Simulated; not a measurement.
**CH3CaO: geometry optimisation in Python**

The task is a geometry optimisation, for CH3CaO. SMILES: CO[Ca].

All numbers are computed with an electronic-structure code, driven from Python. Level of theory: CAM-B3LYP/def2-SVP.

## 1. The system

Bond lengths: C1–O2 1.394 Å, O2–Ca3 2.524 Å, C1–H4 1.109 Å, C1–H5 1.109 Å, C1–H6 1.109 Å. Angles: C1–O2–Ca3 99.2°, O2–C1–H4 109.5°, O2–C1–H5 109.5°, O2–C1–H6 109.5°, H4–C1–H5 109.5°, H4–C1–H6 109.5°, H5–C1–H6 109.5°.

The script holds or builds the structure itself.

## 2. The code

opt_ch3cao.py reads:

```python
'''Geometry optimisation of CH3CaO.'''

import dft as az
from ase import Atoms
import numpy as np

atoms = Atoms(['C', 'O', 'Ca', 'H', 'H', 'H'], positions=[
    [-0.5394, -0.0256, -0.0346],
    [0.3202, 1.0504, -0.2492],
    [2.5218, -0.0916, 0.2168],
    [-0.4245, -0.3886, 1.0074],
    [-1.5872, 0.2995, -0.1995],
    [-0.2907, -0.8442, -0.7409],
])
mol = az.Crystal.molecule_from_ase(atoms)

setup = mol.calculation().basis(gaussian='def2-SVP').functional('cam_b3lyp').spin('collinear', total=1)
symbols = [site.symbol for site in mol.cartesian_sites]
start = np.array([site.position_ang for site in mol.cartesian_sites], dtype=float)
def progress(event):
    if event['event'] == 'relax_step':
        row = event['data']
        print(f'step {row["step"]:3d}  E = {row["lagrangian_ev"]:.6f} eV  largest force component {row["allowed_force_max_ev_ang"]:.4f} eV/A')


r = setup.relax(force_tolerance=0.005).session().plan().execute(on_event=progress).report
end = np.array(r['positions_ang'])

for key in ('converged', 'free_energy_ev', 'reference_energy_ev', 'n_frozen', 'n_occupied', 'n_virtual'):
    print(f'{key:22s} {r[key]}')

print('final positions (A) and the move of each atom')
for symbol, xyz, old in zip(symbols, end, start):
    print(f'{symbol:2s} {xyz[0]:10.5f} {xyz[1]:10.5f} {xyz[2]:10.5f}   {np.linalg.norm(xyz - old):7.4f}')
```

## 3. The run

Run with:

```sh
$ python opt_ch3cao.py
```

Without the output at hand: what should come out? Wanted: total energy; dipole moment; <S²> of the mean field; moves of the relaxation; energy gained; last largest force component.

As calculated:

| quantity | value |
| --- | --- |
| total energy | -21566.3315 eV |
| dipole moment | 1.74 D |
| <S²> of the mean field (pure state) | 0.750 (0.75) |
| moves of the relaxation | 11 |
| energy gained | 1.684 eV |
| last largest force component | 0.0001 eV/Å |

**Reading.** The relaxation took 11 moves; the largest shift is 0.974 Å, of atom 2 (O). So large a move can change the bonding: the results belong to the relaxed structure. Measured dipole moment of CH3CaO: 1.58 D (quoted in “Observation and laser spectroscopy of ytterbium monomethoxide, YbOCH3”, 2020, arxiv:2012.01212). This calculation gives 1.74 D (+10.2 %). What to keep in mind:
- The end point is the stationary point reached from this start; no frequency run checks that it is a minimum, and the basis set is modest.
- The run takes the species as open-shell (spin multiplicity 2), which needn't be its ground state.

**Sources of the measured values.**

“Observation and laser spectroscopy of ytterbium monomethoxide, YbOCH3”, 2020, arxiv:2012.01212 quotes, for the gas of CH3CaO: dipole moment 1.58 ± 0.08 D.

Time and hardware: two timed runs behind this (inputs of 6 atoms) took 65 s of wall time each, on one thread of Arm Neoverse V1. The hosts were shared with other jobs. The program was a development build.
